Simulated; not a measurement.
**CH4OSn: one molecule under many settings**

Aim: run CH4OSn under a spread of inputs, and see what each costs and gives.

Method: the settings change from run to run; program: unnamed code, Gaussian basis.

## Step 1: The molecule

The geometry comes from an earlier relaxation with PBE0-D4 in a triple-zeta def2 set; it is a stationary point, not always the lowest conformer. Sn takes a core potential in def2 sets; no spin-orbit term is included.

SMILES `[CH2]1[O][SnH2]1`, 7 atoms, charge 0, spin multiplicity 1.

Atoms are counted from 1 here; the program's logs count them from 0.

Bond lengths: C1–O2 1.301 Å, C1–Sn3 2.220 Å, C1–H4 1.098 Å, C1–H5 1.098 Å, O2–Sn3 2.212 Å, Sn3–H6 1.715 Å, Sn3–H7 1.715 Å. Angles: O2–C1–Sn3 72.6°, O2–C1–H4 119.8°, O2–C1–H5 119.8°, Sn3–C1–H4 110.0°, Sn3–C1–H5 110.0°, H4–C1–H5 115.0°, C1–O2–Sn3 73.3°, C1–Sn3–O2 34.1°, C1–Sn3–H6 113.6°, C1–Sn3–H7 113.6°, O2–Sn3–H6 95.2°, O2–Sn3–H7 95.2°, H6–Sn3–H7 108.1°.

Geometry (Å):

```
C    -0.80286   -0.53923   -0.58017
O    -0.28337   -1.07886    0.48306
Sn    0.73557    0.86272    0.19161
H    -0.51347   -0.90307   -1.57435
H    -1.79509   -0.07321   -0.52693
H     0.39923    1.45411    1.76583
H     2.32128    0.20965    0.19524
```

## Step 2: B3LYP/def2-SVPD

Set apart from the defaults: a grid of angular degree 47.

Contents of in.yaml:

```yaml
crystal:
  periodic: [false, false, false]
  atoms:
    - {symbol: C, position_ang: [-0.802858, -0.539232, -0.580169]}
    - {symbol: O, position_ang: [-0.283372, -1.078862, 0.483060]}
    - {symbol: Sn, position_ang: [0.735567, 0.862722, 0.191614]}
    - {symbol: H, position_ang: [-0.513466, -0.903074, -1.574345]}
    - {symbol: H, position_ang: [-1.795087, -0.073211, -0.526933]}
    - {symbol: H, position_ang: [0.399232, 1.454107, 1.765834]}
    - {symbol: H, position_ang: [2.321283, 0.209651, 0.195240]}
basis:
  gaussian: {orbitals: def2-SVPD, final_grid: {core_spheres: 20, valence_spheres: 16, degree: 47}}
hamiltonian: {xc: {name: B3LYP}}
output: {forces: true}
```

Started as:

```console
$ dft run in.yaml --threads 2 --pin off --events-out ev --progress --plain --max-ram 4352MiB
```

The log of the run:

```text
Functional definition: B3LYP
  name "B3LYP"
  cite "Stephens, Devlin, Chabalowski & Frisch, J. Phys. Chem. 98, 11623 (1994) doi:10.1021/j100096a001"
  cite "Becke, Phys. Rev. A 38, 3098 (1988) doi:10.1103/PhysRevA.38.3098"
  cite "Lee, Yang & Parr, Phys. Rev. B 37, 785 (1988) doi:10.1103/PhysRevB.37.785"
  cite "Vosko, Wilk & Nusair, Can. J. Phys. 58, 1200 (1980) doi:10.1139/p80-159"
  parameter a0 = 0.2
  parameter ax = 0.72
  parameter ac = 0.81
  exchange = (1 - a0 - ax)*slater_x + ax*b88_x + a0*exact_x
  correlation = (1 - ac)*vwn_rpa_c + ac*lyp_c
1167 factors; integrals over basis functions are off by at most 9.0e-4 eV
mean field evaluation 1: about -8967.2134 eV, gradient 6.6e1 eV
mean field evaluation 2: about -8818.9019 eV, gradient 2.0e2 eV
mean field evaluation 4: about -8977.2946 eV, gradient 2.5e1 eV
mean field evaluation 8: about -8978.4674 eV, gradient 3.9e-1 eV
mean field evaluation 16: about -8978.5135 eV, gradient 3.9e-5 eV
mean field -8978.51348203 eV, -329.9542846094 hartree, gradient 4.0e-5 eV, S^2 0.000000; 0 other end points of the search recorded, 0 dependent functions left out
the calculation of the forces begins
reference -8978.51373168 eV, -329.9542937842 hartree; 20, 20 occupied and 87, 87 virtual orbitals, 1167 factors
Total energy: -8978.51373168 eV, -329.9542937842 hartree
Atom 0 at    -0.802858    -0.539232    -0.580169 Å, force    -0.192140    -0.065647    -0.182578 eV/Å
Atom 1 at    -0.283372    -1.078862     0.483060 Å, force    -0.090906    -0.537900     0.314798 eV/Å
Atom 2 at     0.735567     0.862722     0.191614 Å, force     0.387430     0.694122    -0.075823 eV/Å
Atom 3 at    -0.513466    -0.903074    -1.574345 Å, force     0.032776    -0.127553    -0.236439 eV/Å
Atom 4 at    -1.795087    -0.073211    -0.526933 Å, force    -0.262801     0.063831     0.005087 eV/Å
Atom 5 at     0.399232     1.454107     1.765834 Å, force    -0.030064     0.046713     0.163373 eV/Å
Atom 6 at     2.321283     0.209651     0.195240 Å, force     0.155705    -0.073566     0.011582 eV/Å
Dipole moment:    -0.053691     0.345953    -0.339807 e Å
```

Run time: 3.8 s. Hardware: 2 threads of Arm Neoverse V1, shared host.

Largest force 0.799 eV/Å, dipole 2.34 D.

## Step 3: r2SCANh/def2-SVPD

Set apart from the defaults: D3(BJ) with three-body dispersion.

Edit in.yaml of step 2 so:

```diff
@@ -11,4 +11,4 @@
 basis:
-  gaussian: {orbitals: def2-SVPD, final_grid: {core_spheres: 20, valence_spheres: 16, degree: 47}}
-hamiltonian: {xc: {name: B3LYP}}
+  gaussian: {orbitals: def2-SVPD}
+hamiltonian: {xc: {name: r2SCANh}, dispersion: d3bjatm}
 output: {forces: true}
```

Same command.

The log of the run:

```text
Functional definition: r2SCANh
  name "r2SCANh"
  cite "Bursch, Neugebauer, Ehlert & Grimme, J. Chem. Phys. 156, 134105 (2022) doi:10.1063/5.0086040"
  cite "Furness, Kaplan, Ning, Perdew & Sun, J. Phys. Chem. Lett. 11, 8208 (2020) doi:10.1021/acs.jpclett.0c02405"
  cite "Furness, Kaplan, Ning, Perdew & Sun, J. Phys. Chem. Lett. 11, 9248 (2020) doi:10.1021/acs.jpclett.0c03077"
  parent r2scan
  parameter a = 0.1
  parameter k0 = 0.174
  parameter k1 = 0.065
  parameter a1 = 4.9479
  exchange = (1 - a)*r2scan_x(k0 = k0, k1 = k1, a1 = a1) + a*exact_x
  correlation = r2scan_c
1167 factors; integrals over basis functions are off by at most 9.0e-4 eV
mean field evaluation 1: about -8965.8334 eV, gradient 6.3e1 eV
mean field evaluation 2: about -8826.6851 eV, gradient 2.0e2 eV
mean field evaluation 4: about -8975.2911 eV, gradient 2.3e1 eV
mean field evaluation 8: about -8976.3666 eV, gradient 4.0e-1 eV
mean field evaluation 16: about -8976.3671 eV, gradient 5.9e-5 eV
mean field -8976.36707830 eV, -329.8754057275 hartree, gradient 5.9e-5 eV, S^2 0.000000; 0 other end points of the search recorded, 0 dependent functions left out
the calculation of the forces begins
reference -8976.36708963 eV, -329.8754061439 hartree; 20, 20 occupied and 87, 87 virtual orbitals, 1167 factors
Total energy: -8976.39793950 eV, -329.8765398555 hartree
Atom 0 at    -0.802858    -0.539232    -0.580169 Å, force     0.028004     0.043611     0.000242 eV/Å
Atom 1 at    -0.283372    -1.078862     0.483060 Å, force    -0.032169    -0.280295     0.182575 eV/Å
Atom 2 at     0.735567     0.862722     0.191614 Å, force     0.201345     0.332440    -0.016963 eV/Å
Atom 3 at    -0.513466    -0.903074    -1.574345 Å, force     0.043293    -0.124714    -0.225596 eV/Å
Atom 4 at    -1.795087    -0.073211    -0.526933 Å, force    -0.252109     0.066559     0.015787 eV/Å
Atom 5 at     0.399232     1.454107     1.765834 Å, force    -0.011154    -0.007812     0.035842 eV/Å
Atom 6 at     2.321283     0.209651     0.195240 Å, force     0.022790    -0.029790     0.008113 eV/Å
Dipole moment:    -0.045288     0.332505    -0.318868 e Å
```

Wall time 4 s (2 threads of Arm Neoverse V1, shared host).

Largest force 0.389 eV/Å, dipole 2.22 D.

## Step 4: LC-wPBE/x2c-TZVPPall

This run has atoms shaken by 0.03 Å, the search for lower states set to off.

Contents of in.yaml:

```yaml
crystal:
  periodic: [false, false, false]
  atoms:
    - {symbol: C, position_ang: [-0.816494, -0.535049, -0.603287]}
    - {symbol: O, position_ang: [-0.287332, -1.081296, 0.458470]}
    - {symbol: Sn, position_ang: [0.742287, 0.870713, 0.191654]}
    - {symbol: H, position_ang: [-0.565828, -0.887611, -1.569496]}
    - {symbol: H, position_ang: [-1.780440, -0.009290, -0.518586]}
    - {symbol: H, position_ang: [0.453758, 1.450918, 1.797404]}
    - {symbol: H, position_ang: [2.320282, 0.240561, 0.191916]}
basis:
  gaussian: {orbitals: x2c-TZVPPall}
hamiltonian: {xc: {name: LC-wPBE}}
scf: {lower_state_search: off}
output: {forces: true}
```

The command is unchanged.

The log of the run:

```text
Functional definition: LC-wPBE
  name "LC-wPBE"
  cite "Vydrov & Scuseria, J. Chem. Phys. 125, 234109 (2006) doi:10.1063/1.2409292"
  cite "Heyd & Scuseria, J. Chem. Phys. 120, 7274 (2004) doi:10.1063/1.1668634"
  cite "Ernzerhof & Perdew, J. Chem. Phys. 109, 3313 (1998) doi:10.1063/1.476928"
  cite "Perdew, Burke & Ernzerhof, Phys. Rev. Lett. 77, 3865 (1996) doi:10.1103/PhysRevLett.77.3865"
  parent pbe
  parameter omega = 0.4/bohr
  exchange = pbe_x_sr(omega) + exact_x_lr(omega)
  correlation = pbe_c
these checks for a lower state are left out or cut short: stability, starts, cluster_reference, orbital_swaps, neighbouring_geometries, increment
1135 factors; their error is unknown
301 factors; integrals over basis functions are off by at most 2.6e-5 eV
mean field evaluation 1: about -171204.0565 eV, gradient 5.7e1 eV
mean field evaluation 2: about -171191.9013 eV, gradient 1.0e2 eV
mean field evaluation 4: about -171211.1149 eV, gradient 4.9e0 eV
mean field evaluation 8: about -171211.1804 eV, gradient 2.2e-1 eV
mean field evaluation 16: about -171211.1580 eV, gradient 4.2e-4 eV
mean field -171211.15798325 eV, -6291.8940047934 hartree, gradient 4.5e-6 eV, S^2 0.000000; 0 other end points of the search recorded, 0 dependent functions left out
the calculation of the forces begins
reference -171211.15798326 eV, -6291.8940047937 hartree; 34, 34 occupied and 144, 144 virtual orbitals, 1135 factors
Total energy: -171211.15798326 eV, -6291.8940047937 hartree
Relativity: scalar
Atom 0 at    -0.816494    -0.535049    -0.603287 Å, force    -0.054884     0.843174     1.770167 eV/Å
Atom 1 at    -0.287332    -1.081296     0.458470 Å, force    -0.103986     0.298399    -0.439091 eV/Å
Atom 2 at     0.742287     0.870713     0.191654 Å, force    -0.319645    -0.311973     0.317822 eV/Å
Atom 3 at    -0.565828    -0.887611    -1.569496 Å, force     0.335541    -0.450527    -1.140836 eV/Å
Atom 4 at    -1.780440    -0.009290    -0.518586 Å, force     0.129737    -0.239964    -0.037797 eV/Å
Atom 5 at     0.453758     1.450918     1.797404 Å, force     0.002838    -0.116494    -0.428040 eV/Å
Atom 6 at     2.320282     0.240561     0.191916 Å, force     0.010400    -0.022614    -0.042225 eV/Å
Dipole moment:    -0.081691     0.318031    -0.351589 e Å
Checks for a lower state left out: stability, starts, cluster_reference, orbital_swaps, neighbouring_geometries, increment
```

Wall time 3.7 s (2 threads of Arm Neoverse V1, shared host); peak memory 0.27 GiB.

Largest force 1.961 eV/Å, dipole 2.31 D.

## Step 5: revPBE/ANO-RCC-VTZP

Contents of in.yaml:

```yaml
crystal:
  periodic: [false, false, false]
  atoms:
    - {symbol: C, position_ang: [-0.802858, -0.539232, -0.580169]}
    - {symbol: O, position_ang: [-0.283372, -1.078862, 0.483060]}
    - {symbol: Sn, position_ang: [0.735567, 0.862722, 0.191614]}
    - {symbol: H, position_ang: [-0.513466, -0.903074, -1.574345]}
    - {symbol: H, position_ang: [-1.795087, -0.073211, -0.526933]}
    - {symbol: H, position_ang: [0.399232, 1.454107, 1.765834]}
    - {symbol: H, position_ang: [2.321283, 0.209651, 0.195240]}
basis:
  gaussian: {orbitals: ANO-RCC-VTZP}
hamiltonian: {xc: {name: revPBE}}
output: {forces: true}
```

Same command.

The log of the run:

```text
Functional definition: revPBE
  name "revPBE"
  cite "Zhang & Yang, Phys. Rev. Lett. 80, 890 (1998) doi:10.1103/PhysRevLett.80.890"
  cite "Perdew, Burke & Ernzerhof, Phys. Rev. Lett. 77, 3865 (1996) doi:10.1103/PhysRevLett.77.3865"
  parameter kappa = 1.245
  parameter beta = 0.06672455060314922
  exchange = pbe_x(kappa = kappa, mu = beta*pi^2/3)
  correlation = pbe_c(beta = beta)
1301 factors; their error is unknown
mean field evaluation 1: about -171201.1304 eV, gradient 8.1e1 eV
mean field evaluation 2: about -170888.4631 eV, gradient 2.5e2 eV
mean field evaluation 4: about -171213.2119 eV, gradient 4.7e1 eV
mean field evaluation 8: about -171217.0248 eV, gradient 3.7e-1 eV
mean field evaluation 16: about -171216.9938 eV, gradient 7.2e-4 eV
mean field -171216.99382617 eV, -6292.1084680651 hartree, gradient 4.7e-5 eV, S^2 0.000000; 0 other end points of the search recorded, 0 dependent functions left out
the calculation of the forces begins
reference -171216.99393013 eV, -6292.1084718857 hartree; 34, 34 occupied and 150, 150 virtual orbitals, 1301 factors
Total energy: -171216.99393013 eV, -6292.1084718857 hartree
Relativity: scalar
Atom 0 at    -0.802858    -0.539232    -0.580169 Å, force    -0.361904     0.300287    -0.680275 eV/Å
Atom 1 at    -0.283372    -1.078862     0.483060 Å, force     0.262425    -0.795853     0.951537 eV/Å
Atom 2 at     0.735567     0.862722     0.191614 Å, force     0.157592     0.531659    -0.228359 eV/Å
Atom 3 at    -0.513466    -0.903074    -1.574345 Å, force     0.036368    -0.099674    -0.276913 eV/Å
Atom 4 at    -1.795087    -0.073211    -0.526933 Å, force    -0.277062     0.103271    -0.020801 eV/Å
Atom 5 at     0.399232     1.454107     1.765834 Å, force    -0.057231     0.076319     0.248765 eV/Å
Atom 6 at     2.321283     0.209651     0.195240 Å, force     0.239812    -0.116008     0.006046 eV/Å
Dipole moment:    -0.051695     0.306452    -0.306068 e Å
```

Run time: 7.5 s. Hardware: 2 threads of Arm Neoverse V1, shared host; peak memory 0.31 GiB.

Largest force 1.268 eV/Å, dipole 2.10 D.

## Step 6: wB97X/def2-TZVP

Options: atoms shaken by 0.15 Å, the search for lower states set to light.

Contents of in.yaml:

```yaml
crystal:
  periodic: [false, false, false]
  atoms:
    - {symbol: C, position_ang: [-0.983766, -0.209936, -0.530036]}
    - {symbol: O, position_ang: [-0.321769, -1.177381, 0.532346]}
    - {symbol: Sn, position_ang: [0.484721, 0.994125, 0.262594]}
    - {symbol: H, position_ang: [-0.338275, -1.044227, -1.633055]}
    - {symbol: H, position_ang: [-1.810111, -0.237554, -0.285527]}
    - {symbol: H, position_ang: [0.665262, 1.323799, 1.780737]}
    - {symbol: H, position_ang: [2.273296, 0.203552, 0.282962]}
basis:
  gaussian: {orbitals: def2-TZVP}
hamiltonian: {xc: {name: wB97X}}
scf: {lower_state_search: light}
output: {forces: true}
```

The command is unchanged.

The log of the run:

```text
Functional definition: wB97X
  name "wB97X"
  cite "Chai & Head-Gordon, J. Chem. Phys. 128, 084106 (2008) doi:10.1063/1.2834918"
  cite "Becke, J. Chem. Phys. 107, 8554 (1997) doi:10.1063/1.475007"
  parameter omega = 0.3/bohr
  parameter cx = 0.157706
  parameter cx1 = 0.726479
  parameter cx2 = 1.04760
  parameter cx3 = -5.70635
  parameter cx4 = 13.2794
  parameter css1 = -4.33879
  parameter css2 = 18.2308
  parameter css3 = -31.7430
  parameter css4 = 17.2901
  parameter cos1 = 2.37031
  parameter cos2 = -11.3995
  parameter cos3 = 6.58405
  parameter cos4 = -3.78132
  # The coefficients of nought are those of the uniform gas.
  exchange = spin_sum(e_x_unif_sr(omega)*poly(b97_u_x, 1 - cx, cx1, cx2, cx3, cx4)) + cx*exact_x_sr(omega)
      + exact_x_lr(omega)
  correlation = spin_sum(e_c_pw_same_spin*poly(b97_u_same, 1, css1, css2, css3, css4))
      + integral(e_c_pw_opposite_spin*poly(b97_u_opposite, 1, cos1, cos2, cos3, cos4))
939 factors; their error is unknown
233 factors; integrals over basis functions are off by at most 1.2e-5 eV
mean field evaluation 1: about -8966.2665 eV, gradient 6.1e1 eV
mean field evaluation 2: about -8895.1165 eV, gradient 1.7e2 eV
mean field evaluation 4: about -8974.3782 eV, gradient 1.1e1 eV
mean field evaluation 8: about -8974.6376 eV, gradient 8.3e-2 eV
mean field evaluation 16: about -8974.6723 eV, gradient 5.9e-4 eV
mean field -8974.67229472 eV, -329.8131235795 hartree, gradient 3.4e-5 eV, S^2 0.000000; 0 other end points of the search recorded, 0 dependent functions left out
the calculation of the forces begins
reference -8974.67225715 eV, -329.8131221989 hartree; 20, 20 occupied and 116, 116 virtual orbitals, 939 factors
Total energy: -8974.67225715 eV, -329.8131221989 hartree
Atom 0 at    -0.983766    -0.209936    -0.530036 Å, force    18.981881    -7.265587    -4.642095 eV/Å
Atom 1 at    -0.321769    -1.177381     0.532346 Å, force    -1.108601     4.551212    -1.920950 eV/Å
Atom 2 at     0.484721     0.994125     0.262594 Å, force     2.473189    -3.309782    -0.922938 eV/Å
Atom 3 at    -0.338275    -1.044227    -1.633055 Å, force    -2.882379     3.422362     2.620042 eV/Å
Atom 4 at    -1.810111    -0.237554    -0.285527 Å, force   -15.263783     0.370802     3.178930 eV/Å
Atom 5 at     0.665262     1.323799     1.780737 Å, force    -0.422895     1.137140     2.564951 eV/Å
Atom 6 at     2.273296     0.203552     0.282962 Å, force    -1.777412     1.093854    -0.877940 eV/Å
Dipole moment:    -0.107295     0.797201    -0.307725 e Å
```

Run time: 6.5 s. Hardware: 2 threads of Arm Neoverse V1, shared host; peak memory 0.32 GiB.

Largest force 20.848 eV/Å, dipole 4.14 D.

## Step 7: PBEsol/STO-3G

Set apart from the defaults: atoms shaken by 0.15 Å, a point charge of 0.50 e beside it, the search for lower states set to full.

Contents of in.yaml:

```yaml
crystal:
  periodic: [false, false, false]
  atoms:
    - {symbol: C, position_ang: [-0.656149, -0.783547, -0.553171]}
    - {symbol: O, position_ang: [-0.011876, -0.905863, 0.351046]}
    - {symbol: Sn, position_ang: [0.741562, 0.708263, 0.027286]}
    - {symbol: H, position_ang: [-0.721260, -0.869966, -1.598528]}
    - {symbol: H, position_ang: [-1.402692, -0.186165, -0.369476]}
    - {symbol: H, position_ang: [-0.044204, 1.552511, 1.678853]}
    - {symbol: H, position_ang: [2.360173, -0.039582, 0.292121]}
basis:
  gaussian: {orbitals: STO-3G, point_charges: [{charge: 0.50, position_ang: [6.709, -0.201, 0.749]}]}
hamiltonian: {xc: {name: PBEsol}}
scf: {lower_state_search: full}
```

Same command.

The log of the run:

```text
Functional definition: PBEsol
  name "PBEsol"
  cite "Perdew et al., Phys. Rev. Lett. 100, 136406 (2008) doi:10.1103/PhysRevLett.100.136406"
  cite "Perdew, Burke & Ernzerhof, Phys. Rev. Lett. 77, 3865 (1996) doi:10.1103/PhysRevLett.77.3865"
  parent pbesol
  exchange = pbesol_x
  correlation = pbesol_c
566 factors; integrals over basis functions are off by at most 3.0e-5 eV
mean field evaluation 1: about -165320.0116 eV, gradient 1.8e1 eV
mean field evaluation 2: about -165319.9454 eV, gradient 1.8e1 eV
mean field evaluation 4: about -165319.8260 eV, gradient 1.9e1 eV
mean field evaluation 8: about -165321.3210 eV, gradient 5.9e-2 eV
mean field evaluation 16: about -165321.3199 eV, gradient 2.0e-5 eV
mean field -165321.31987805 eV, -6075.4464467029 hartree, gradient 2.0e-5 eV, S^2 0.000000; 0 other end points of the search recorded, 0 dependent functions left out
reference -165321.31989639 eV, -6075.4464473769 hartree; 34, 34 occupied and 7, 7 virtual orbitals, 566 factors
Total energy: -165321.31989639 eV, -6075.4464473769 hartree
```

Wall time 0.7 s (2 threads of Arm Neoverse V1, shared host).

## Step 8: wB97X-V/def2-SVPD

Set apart from the defaults: atoms shaken by 0.15 Å.

Contents of in.yaml:

```yaml
crystal:
  periodic: [false, false, false]
  atoms:
    - {symbol: C, position_ang: [-0.862575, -0.658988, -0.852718]}
    - {symbol: O, position_ang: [-0.242138, -1.192037, 0.634649]}
    - {symbol: Sn, position_ang: [0.714490, 0.705868, 0.329028]}
    - {symbol: H, position_ang: [-0.600253, -0.804885, -1.563197]}
    - {symbol: H, position_ang: [-1.668645, 0.231522, -0.314287]}
    - {symbol: H, position_ang: [0.513609, 1.408020, 1.933732]}
    - {symbol: H, position_ang: [2.483498, 0.216399, -0.030440]}
basis:
  gaussian: {orbitals: def2-SVPD}
hamiltonian: {xc: {name: wB97X-V}}
output: {forces: true}
```

Launched as before.

The log of the run:

```text
Functional definition: wB97X-V
  name "wB97X-V"
  cite "Mardirossian & Head-Gordon, Phys. Chem. Chem. Phys. 16, 9904 (2014) doi:10.1039/C3CP54374A"
  cite "Becke, J. Chem. Phys. 107, 8554 (1997) doi:10.1063/1.475007"
  cite "Vydrov & Van Voorhis, J. Chem. Phys. 133, 244103 (2010) doi:10.1063/1.3521275"
  parameter omega = 0.3/bohr
  parameter cx = 0.167
  parameter cx1 = 0.603
  parameter cx2 = 1.194
  parameter css0 = 0.556
  parameter css1 = -0.257
  parameter cos0 = 1.219
  parameter cos1 = -1.850
  parameter b = 6.0
  parameter c = 0.01
  exchange = spin_sum(e_x_unif_sr(omega)*poly(b97_u_x, 1 - cx, cx1, cx2)) + cx*exact_x_sr(omega) + exact_x_lr(omega)
  correlation = spin_sum(e_c_pw_same_spin*poly(b97_u_same, css0, css1))
      + integral(e_c_pw_opposite_spin*poly(b97_u_opposite, cos0, cos1)) + vv10(b, c)
1166 factors; integrals over basis functions are off by at most 9.1e-4 eV
390 factors; integrals over basis functions are off by at most 1.7e-5 eV
mean field evaluation 1: about -8960.7305 eV, gradient 5.2e1 eV
mean field evaluation 2: about -8940.7740 eV, gradient 1.1e2 eV
mean field evaluation 4: about -8967.5782 eV, gradient 8.5e0 eV
mean field evaluation 8: about -8967.8019 eV, gradient 1.6e-1 eV
mean field evaluation 16: about -8967.8023 eV, gradient 1.6e-4 eV
mean field -8967.80232365 eV, -329.5606567994 hartree, gradient 6.3e-5 eV, S^2 0.000000; 0 other end points of the search recorded, 0 dependent functions left out
the calculation of the forces begins
reference -8967.80232134 eV, -329.5606567146 hartree; 20, 20 occupied and 87, 87 virtual orbitals, 1166 factors
Total energy: -8967.80232134 eV, -329.5606567146 hartree
Atom 0 at    -0.862575    -0.658988    -0.852718 Å, force   -10.382177    10.841572    37.494220 eV/Å
Atom 1 at    -0.242138    -1.192037     0.634649 Å, force    -0.731576     1.336674    -4.468390 eV/Å
Atom 2 at     0.714490     0.705868     0.329028 Å, force     0.533408    -2.519008    -0.231748 eV/Å
Atom 3 at    -0.600253    -0.804885    -1.563197 Å, force    10.501005    -6.706015   -29.261665 eV/Å
Atom 4 at    -1.668645     0.231522    -0.314287 Å, force     1.627912    -3.439765    -3.028680 eV/Å
Atom 5 at     0.513609     1.408020     1.933732 Å, force    -0.017172    -0.081877    -0.867533 eV/Å
Atom 6 at     2.483498     0.216399    -0.030440 Å, force    -1.531399     0.568419     0.363796 eV/Å
Dipole moment:     0.042134     0.661251    -0.294608 e Å
```

Wall time 8.5 s (2 threads of Arm Neoverse V1, shared host); peak memory 0.31 GiB.

Largest force 40.387 eV/Å, dipole 3.48 D.

(Part 1 of 2 ends here.)
